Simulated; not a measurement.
# CH₄ClFSn: single points with varied inputs

How do the results and run time of CH₄ClFSn respond when the settings are drawn wide?

Computed with an electronic-structure code, Gaussian basis. Level: the settings change from run to run.

1 further run of the same task is left out (for a known fault of the program).

## (1) The molecule

The geometry comes from an earlier relaxation with PBE0-D4 in a triple-zeta def2 set; it is a stationary point, not always the lowest conformer. Sn takes a core potential in def2 sets; no spin-orbit term is included.

SMILES `[F][SnH2][CH2]Cl`, 8 atoms, charge 0, spin multiplicity 1.

Atoms are counted from 1 here; the program's logs count them from 0.

Bond lengths: F1–Sn2 1.931 Å, Sn2–C3 2.145 Å, Sn2–H5 1.700 Å, Sn2–H6 1.700 Å, C3–Cl4 1.784 Å, C3–H7 1.088 Å, C3–H8 1.088 Å. Angles: F1–Sn2–C3 104.1°, F1–Sn2–H5 105.5°, F1–Sn2–H6 105.5°, C3–Sn2–H5 112.5°, C3–Sn2–H6 112.5°, H5–Sn2–H6 115.6°, Sn2–C3–Cl4 107.9°, Sn2–C3–H7 111.5°, Sn2–C3–H8 111.5°, Cl4–C3–H7 108.2°, Cl4–C3–H8 108.2°, H7–C3–H8 109.5°.

## (2) BHLYP/def2-SVP

Options: charge -1, multiplicity 2, restricted open-shell orbitals, atoms shaken by 0.15 Å.

in.yaml

```yaml
crystal:
  periodic: [false, false, false]
  atoms:
    - {symbol: F, position_ang: [-2.015962, 0.901142, 0.437929]}
    - {symbol: Sn, position_ang: [-0.323567, 0.980128, -0.175908]}
    - {symbol: C, position_ang: [0.396984, -1.261212, 0.295530]}
    - {symbol: Cl, position_ang: [1.908260, -1.289803, -0.295309]}
    - {symbol: H, position_ang: [-0.667933, 1.083755, -2.138667]}
    - {symbol: H, position_ang: [0.288639, 2.349236, 0.541191]}
    - {symbol: H, position_ang: [-0.233579, -1.661696, -0.259478]}
    - {symbol: H, position_ang: [-0.071033, -1.152999, 1.649512]}
basis:
  gaussian: {orbitals: def2-SVP}
total_charge: -1
magnetization: {spin_polarized: false, initial_magnetization: 1}
hamiltonian: {xc: {name: BHLYP}}
output: {forces: true}
```

Started as:

```console
> dft run in.yaml --threads 4 --pin off --events-out ev --progress --plain --max-ram 10444MiB
```

What it wrote, cut to the lines that bear on the results:

```text
Functional definition: BHLYP
  name "BHLYP"
  cite "Becke, J. Chem. Phys. 98, 1372 (1993) doi:10.1063/1.464304"
  cite "Becke, Phys. Rev. A 38, 3098 (1988) doi:10.1103/PhysRevA.38.3098"
  cite "Lee, Yang & Parr, Phys. Rev. B 37, 785 (1988) doi:10.1103/PhysRevB.37.785"
[...]
981 factors; integrals over basis functions are off by at most 8.7e-4 eV
[...]
mean field -22158.06406746 eV, -814.2938352040 hartree, gradient 1.6e-5 eV, S^2 0.750000; 2 other end points of the search recorded, 0 dependent functions left out
[...]
reference -22158.06424231 eV, -814.2938416295 hartree; 30, 29 occupied and 62, 63 virtual orbitals, 981 factors
Total energy: -22158.06424231 eV, -814.2938416295 hartree
Atom 0 at    -2.015962     0.901142     0.437929 Å, force    -5.347486    -0.182726     2.048366 eV/Å
Atom 1 at    -0.323567     0.980128    -0.175908 Å, force     6.187194    -1.302306    -4.734033 eV/Å
Atom 2 at     0.396984    -1.261212     0.295530 Å, force    -0.201071     5.096517    10.073585 eV/Å
Atom 3 at     1.908260    -1.289803    -0.295309 Å, force     3.849961    -0.556839    -0.476653 eV/Å
Atom 4 at    -0.667933     1.083755    -2.138667 Å, force    -0.450666     0.358161     0.941062 eV/Å
Atom 5 at     0.288639     2.349236     0.541191 Å, force    -0.155996     2.210287     1.157093 eV/Å
Atom 6 at    -0.233579    -1.661696    -0.259478 Å, force    -6.160226    -4.548895    -4.750412 eV/Å
Atom 7 at    -0.071033    -1.152999     1.649512 Å, force     2.278290    -1.074200    -4.259008 eV/Å
Dipole moment:     0.150883    -0.161479     0.256986 e Å
```

It took 1.6 s on 4 threads of Intel Xeon 6975P-C, shared host; peak memory 0.29 GiB.

Largest force 11.291 eV/Å.

## (3) revPBE0/def2-mTZVP

Set apart from the defaults: the search for lower states set to light.

in.yaml

```yaml
crystal:
  periodic: [false, false, false]
  atoms:
    - {symbol: F, position_ang: [-2.118339, 1.045125, 0.364631]}
    - {symbol: Sn, position_ang: [-0.300692, 0.925230, -0.274768]}
    - {symbol: C, position_ang: [0.329159, -1.042426, 0.301581]}
    - {symbol: Cl, position_ang: [2.012009, -1.262292, -0.246747]}
    - {symbol: H, position_ang: [-0.400533, 1.107675, -1.961979]}
    - {symbol: H, position_ang: [0.550078, 2.146871, 0.546046]}
    - {symbol: H, position_ang: [-0.283930, -1.809639, -0.166430]}
    - {symbol: H, position_ang: [0.304447, -1.167644, 1.381965]}
basis:
  gaussian: {orbitals: def2-mTZVP}
hamiltonian: {xc: {name: revPBE0}}
scf: {lower_state_search: light}
output: {forces: true}
```

Same command.

What it wrote, cut to the lines that bear on the results:

```text
Functional definition: revPBE0
  name "revPBE0"
  cite "Zhang & Yang, Phys. Rev. Lett. 80, 890 (1998) doi:10.1103/PhysRevLett.80.890"
  cite "Adamo & Barone, J. Chem. Phys. 110, 6158 (1999) doi:10.1063/1.478522"
  cite "Perdew, Burke & Ernzerhof, Phys. Rev. Lett. 77, 3865 (1996) doi:10.1103/PhysRevLett.77.3865"
[...]
1082 factors; integrals over basis functions are off by at most 1.2e-3 eV
[...]
mean field -22172.44562259 eV, -814.8223476067 hartree, gradient 2.4e-5 eV, S^2 0.000000; 0 other end points of the search recorded, 0 dependent functions left out
[...]
reference -22172.44566722 eV, -814.8223492470 hartree; 29, 29 occupied and 79, 79 virtual orbitals, 1082 factors
Total energy: -22172.44566722 eV, -814.8223492470 hartree
Atom 0 at    -2.118339     1.045125     0.364631 Å, force    -0.520616     0.043483     0.179280 eV/Å
Atom 1 at    -0.300692     0.925230    -0.274768 Å, force     0.331071     0.063751    -0.152118 eV/Å
Atom 2 at     0.329159    -1.042426     0.301581 Å, force    -0.379113    -0.027644     0.155659 eV/Å
Atom 3 at     2.012009    -1.262292    -0.246747 Å, force     0.547060    -0.125280    -0.155818 eV/Å
Atom 4 at    -0.400533     1.107675    -1.961979 Å, force     0.006590     0.023973    -0.100395 eV/Å
Atom 5 at     0.550078     2.146871     0.546046 Å, force     0.057468     0.079212     0.033346 eV/Å
Atom 6 at    -0.283930    -1.809639    -0.166430 Å, force    -0.013770    -0.020278     0.039880 eV/Å
Atom 7 at     0.304447    -1.167644     1.381965 Å, force    -0.028690    -0.037218     0.000165 eV/Å
Dipole moment:     0.213702    -0.052458    -0.058967 e Å
```

It took 1.1 s on 4 threads of Intel Xeon 6975P-C, shared host.

Largest force 0.582 eV/Å, dipole 1.09 D.

## (4) BLYP/def2-mTZVPP

Set apart from the defaults: D3(BJ) with three-body dispersion, high accuracy.

Changes to in.yaml since step 3:

```diff
@@ -12,5 +12,5 @@
 basis:
-  gaussian: {orbitals: def2-mTZVP}
-hamiltonian: {xc: {name: revPBE0}}
-scf: {lower_state_search: light}
+  gaussian: {orbitals: def2-mTZVPP}
+hamiltonian: {xc: {name: BLYP}, dispersion: d3bjatm}
+accuracy: high
 output: {forces: true}
```

Same command.

What it wrote, cut to the lines that bear on the results:

```text
Functional definition: BLYP
  name "BLYP"
  cite "Becke, Phys. Rev. A 38, 3098 (1988) doi:10.1103/PhysRevA.38.3098"
  cite "Lee, Yang & Parr, Phys. Rev. B 37, 785 (1988) doi:10.1103/PhysRevB.37.785"
[...]
2657 factors; integrals over basis functions are off by at most 2.6e-8 eV
[...]
mean field -22172.78900389 eV, -814.8349666367 hartree, gradient 4.1e-8 eV, S^2 0.000000; 0 other end points of the search recorded, 0 dependent functions left out
[...]
reference -22172.78906478 eV, -814.8349688745 hartree; 29, 29 occupied and 97, 97 virtual orbitals, 2657 factors
Total energy: -22173.16720175 eV, -814.8488651519 hartree
Atom 0 at    -2.118339     1.045125     0.364631 Å, force    -1.214932     0.091500     0.422623 eV/Å
Atom 1 at    -0.300692     0.925230    -0.274768 Å, force     0.787946     0.301324    -0.423711 eV/Å
Atom 2 at     0.329159    -1.042426     0.301581 Å, force    -0.582513    -0.256337     0.327718 eV/Å
Atom 3 at     2.012009    -1.262292    -0.246747 Å, force     1.033153    -0.185524    -0.315550 eV/Å
Atom 4 at    -0.400533     1.107675    -1.961979 Å, force     0.003257     0.036032    -0.269321 eV/Å
Atom 5 at     0.550078     2.146871     0.546046 Å, force     0.149326     0.195380     0.115593 eV/Å
Atom 6 at    -0.283930    -1.809639    -0.166430 Å, force    -0.138481    -0.145834    -0.061013 eV/Å
Atom 7 at     0.304447    -1.167644     1.381965 Å, force    -0.037755    -0.036541     0.203661 eV/Å
Dipole moment:     0.201701    -0.054450    -0.053619 e Å
```

Wall time 2.9 s (4 threads of Intel Xeon 6975P-C, shared host); peak memory 0.42 GiB.

Largest force 1.290 eV/Å, dipole 1.04 D.

## (5) PBE-QIDH/def2-SVP

Changes to in.yaml since step 4:

```diff
@@ -12,5 +12,4 @@
 basis:
-  gaussian: {orbitals: def2-mTZVPP}
-hamiltonian: {xc: {name: BLYP}, dispersion: d3bjatm}
-accuracy: high
+  gaussian: {orbitals: def2-SVP}
+hamiltonian: {xc: {name: PBE-QIDH}}
 output: {forces: true}
```

Same command.

What it wrote, cut to the lines that bear on the results:

```text
Functional definition: PBE-QIDH
  name "PBE-QIDH"
  cite "Brémond, Sancho-García, Pérez-Jiménez & Adamo, J. Chem. Phys. 141, 031101 (2014) doi:10.1063/1.4890314"
  cite "Perdew, Burke & Ernzerhof, Phys. Rev. Lett. 77, 3865 (1996) doi:10.1103/PhysRevLett.77.3865"
[...]
982 factors; integrals over basis functions are off by at most 1.1e-3 eV
[...]
mean field -22140.73271285 eV, -813.6569196696 hartree, gradient 2.0e-6 eV, S^2 0.000000; 0 other end points of the search recorded, 0 dependent functions left out
11 core orbitals not correlated: weight in the atoms' cores, before any rotation towards them, 1.000 or more for the frozen orbitals, at most 0.000 for the correlated occupied ones
reference -22140.73272442 eV, -813.6569200947 hartree; 18, 18 occupied and 63, 63 virtual orbitals, 982 factors
second order -17.77564219 eV of doubles, -0.00000000 eV of singles
[...]
Total energy: -22146.65793848 eV, -813.8746676953 hartree
Atom 0 at    -2.118339     1.045125     0.364631 Å, force    -0.219396     0.040280     0.066411 eV/Å
Atom 1 at    -0.300692     0.925230    -0.274768 Å, force     0.169996     0.036672    -0.079881 eV/Å
Atom 2 at     0.329159    -1.042426     0.301581 Å, force     0.193814     0.164396    -0.141659 eV/Å
Atom 3 at     2.012009    -1.262292    -0.246747 Å, force     0.005487     0.025286    -0.012421 eV/Å
Atom 4 at    -0.400533     1.107675    -1.961979 Å, force     0.034581    -0.015348     0.081455 eV/Å
Atom 5 at     0.550078     2.146871     0.546046 Å, force    -0.016043    -0.071109    -0.052684 eV/Å
Atom 6 at    -0.283930    -1.809639    -0.166430 Å, force    -0.126430    -0.135830    -0.041478 eV/Å
Atom 7 at     0.304447    -1.167644     1.381965 Å, force    -0.042009    -0.044347     0.180255 eV/Å
Dipole moment:     0.226030    -0.049826    -0.064737 e Å
```

It took 1.6 s on 4 threads of Intel Xeon 6975P-C, shared host.

Largest force 0.291 eV/Å, dipole 1.15 D.

## (6) wB97X/def2-TZVP

Changes to in.yaml since step 5:

```diff
@@ -12,4 +12,3 @@
 basis:
-  gaussian: {orbitals: def2-SVP}
-hamiltonian: {xc: {name: PBE-QIDH}}
-output: {forces: true}
+  gaussian: {orbitals: def2-TZVP}
+hamiltonian: {xc: {name: wB97X}}
```

The command is unchanged.

What it wrote, cut to the lines that bear on the results:

```text
Functional definition: wB97X
  name "wB97X"
  cite "Chai & Head-Gordon, J. Chem. Phys. 128, 084106 (2008) doi:10.1063/1.2834918"
  cite "Becke, J. Chem. Phys. 107, 8554 (1997) doi:10.1063/1.475007"
[...]
  # The coefficients of nought are those of the uniform gas.
[...]
      + exact_x_lr(omega)
[...]
      + integral(e_c_pw_opposite_spin*poly(b97_u_opposite, 1, cos1, cos2, cos3, cos4))
1207 factors; their error is unknown
273 factors; integrals over basis functions are off by at most 2.2e-5 eV
[...]
mean field -22175.99815762 eV, -814.9529008610 hartree, gradient 2.1e-5 eV, S^2 0.000000; 0 other end points of the search recorded, 0 dependent functions left out
reference -22175.99811955 eV, -814.9528994621 hartree; 29, 29 occupied and 144, 144 virtual orbitals, 1207 factors
Total energy: -22175.99811955 eV, -814.9528994621 hartree
```

Run time: 2.2 s. Hardware: 4 threads of Intel Xeon 6975P-C, shared host; peak memory 0.44 GiB.

## (7) B97/def2-SVPD

Options: a grid of angular degree 23, relativity set to none, the search for lower states set to full.

Changes to in.yaml since step 6:

```diff
@@ -12,3 +12,5 @@
 basis:
-  gaussian: {orbitals: def2-TZVP}
-hamiltonian: {xc: {name: wB97X}}
+  gaussian: {orbitals: def2-SVPD, final_grid: {core_spheres: 8, valence_spheres: 7, degree: 23}}
+hamiltonian: {xc: {name: B97}, pseudopotentials: {relativity: none}}
+scf: {lower_state_search: full}
+output: {forces: true}
```

The command is unchanged.

What it wrote, cut to the lines that bear on the results:

```text
Functional definition: B97
  name "B97"
  cite "Becke, J. Chem. Phys. 107, 8554 (1997) doi:10.1063/1.475007"
[...]
      + integral(e_c_pw_opposite_spin*poly(b97_u_opposite, cos0, cos1, cos2))
1412 factors; integrals over basis functions are off by at most 1.2e-3 eV
[...]
mean field -22164.65135938 eV, -814.5359137171 hartree, gradient 1.0e-5 eV, S^2 0.000000; 0 other end points of the search recorded, 0 dependent functions left out
[...]
reference -22164.65139056 eV, -814.5359148626 hartree; 29, 29 occupied and 105, 105 virtual orbitals, 1412 factors
Total energy: -22164.65139056 eV, -814.5359148626 hartree
Atom 0 at    -2.118339     1.045125     0.364631 Å, force    -1.061040     0.070394     0.373001 eV/Å
Atom 1 at    -0.300692     0.925230    -0.274768 Å, force     0.824326     0.180499    -0.387423 eV/Å
Atom 2 at     0.329159    -1.042426     0.301581 Å, force    -0.222749     0.081076     0.051152 eV/Å
Atom 3 at     2.012009    -1.262292    -0.246747 Å, force     0.631304    -0.130053    -0.185857 eV/Å
Atom 4 at    -0.400533     1.107675    -1.961979 Å, force    -0.005114     0.018837    -0.147198 eV/Å
Atom 5 at     0.550078     2.146871     0.546046 Å, force     0.076515     0.107701     0.067679 eV/Å
Atom 6 at    -0.283930    -1.809639    -0.166430 Å, force    -0.215540    -0.266416    -0.132613 eV/Å
Atom 7 at     0.304447    -1.167644     1.381965 Å, force    -0.027702    -0.062039     0.361258 eV/Å
Dipole moment:     0.232557    -0.057013    -0.064243 e Å
```

Run time: 1.1 s. Hardware: 4 threads of Intel Xeon 6975P-C, shared host; peak memory 0.37 GiB.

Largest force 1.127 eV/Å, dipole 1.19 D.

## (8) r2SCAN0/def2-SVP

This run has charge +1, multiplicity 2, high accuracy.

Changes to in.yaml since step 7:

```diff
@@ -12,5 +12,7 @@
 basis:
-  gaussian: {orbitals: def2-SVPD, final_grid: {core_spheres: 8, valence_spheres: 7, degree: 23}}
-hamiltonian: {xc: {name: B97}, pseudopotentials: {relativity: none}}
-scf: {lower_state_search: full}
+  gaussian: {orbitals: def2-SVP}
+total_charge: 1
+magnetization: {spin_polarized: true, initial_magnetization: 1}
+hamiltonian: {xc: {name: r2SCAN0}}
+accuracy: high
 output: {forces: true}
```

The command is unchanged.

What it wrote, cut to the lines that bear on the results:

```text
Functional definition: r2SCAN0
  name "r2SCAN0"
  cite "Bursch, Neugebauer, Ehlert & Grimme, J. Chem. Phys. 156, 134105 (2022) doi:10.1063/5.0086040"
  cite "Furness, Kaplan, Ning, Perdew & Sun, J. Phys. Chem. Lett. 11, 8208 (2020) doi:10.1021/acs.jpclett.0c02405"
  cite "Furness, Kaplan, Ning, Perdew & Sun, J. Phys. Chem. Lett. 11, 9248 (2020) doi:10.1021/acs.jpclett.0c03077"
  parent r2scan
[...]
2143 factors; integrals over basis functions are off by at most 3.6e-9 eV
[...]
mean field -22154.09025648 eV, -814.1478003440 hartree, gradient 4.1e-8 eV, S^2 0.755971; 4 other end points of the search recorded, 0 dependent functions left out
[...]
reference -22154.09025856 eV, -814.1478004205 hartree; 29, 28 occupied and 63, 64 virtual orbitals, 2143 factors
Total energy: -22154.09025856 eV, -814.1478004205 hartree
Atom 0 at    -2.118339     1.045125     0.364631 Å, force     0.542834    -0.458102    -0.016094 eV/Å
Atom 1 at    -0.300692     0.925230    -0.274768 Å, force    -1.201122     3.063949    -0.814373 eV/Å
Atom 2 at     0.329159    -1.042426     0.301581 Å, force     2.774154    -2.955934     0.171402 eV/Å
Atom 3 at     2.012009    -1.262292    -0.246747 Å, force    -1.737859     0.416272     0.487889 eV/Å
Atom 4 at    -0.400533     1.107675    -1.961979 Å, force     0.052432    -0.485968     0.066629 eV/Å
Atom 5 at     0.550078     2.146871     0.546046 Å, force     0.118938    -0.413822     0.241353 eV/Å
Atom 6 at    -0.283930    -1.809639    -0.166430 Å, force    -0.496582     0.174940    -0.652165 eV/Å
Atom 7 at     0.304447    -1.167644     1.381965 Å, force    -0.052795     0.658666     0.515358 eV/Å
Dipole moment:     0.770798    -0.661784    -0.017894 e Å
```

It took 7 s on 4 threads of Intel Xeon 6975P-C, shared host; peak memory 0.72 GiB.

Largest force 4.057 eV/Å, ⟨S²⟩ 0.756.

## (9) The runs in one table

```csv
level,charge,multiplicity,geometry,functions,energy (eV),time
BHLYP/def2-SVP,-1,2,shaken,92,-22158.064,1.6 s
revPBE0/def2-mTZVP,0,1,relaxed,108,-22172.446,1.1 s
BLYP/def2-mTZVPP,0,1,relaxed,126,-22173.167,2.9 s
PBE-QIDH/def2-SVP,0,1,relaxed,92,-22146.658,1.6 s
wB97X/def2-TZVP,0,1,relaxed,173,-22175.998,2.2 s
B97/def2-SVPD,0,1,relaxed,134,-22164.651,1.1 s
r2SCAN0/def2-SVP,1,2,relaxed,92,-22154.090,7 s
```

## (10) Results

| quantity | value |
| --- | --- |
| runs | 7 |
| quickest | revPBE0/def2-mTZVP, 1.1 s |
| slowest | r2SCAN0/def2-SVP, 7 s |
| spread of total energies, same state and geometry | 29.3 eV |
| dipole, same state and geometry | 1.04 to 1.19 D |

What this shows: Run time spans a factor of 6, from revPBE0/def2-mTZVP to r2SCAN0/def2-SVP. The jobs differ in tasks and options as well as level. The totals spread over 29 eV; they can't be compared across methods or bases. At the PBE0-D4/def2-TZVP geometry and in the same state, runs without warnings or point charges leave forces up to 1.29 eV/Å (BLYP/def2-mTZVPP). At that geometry and state the dipole changes by 15 % between the lowest and highest value.
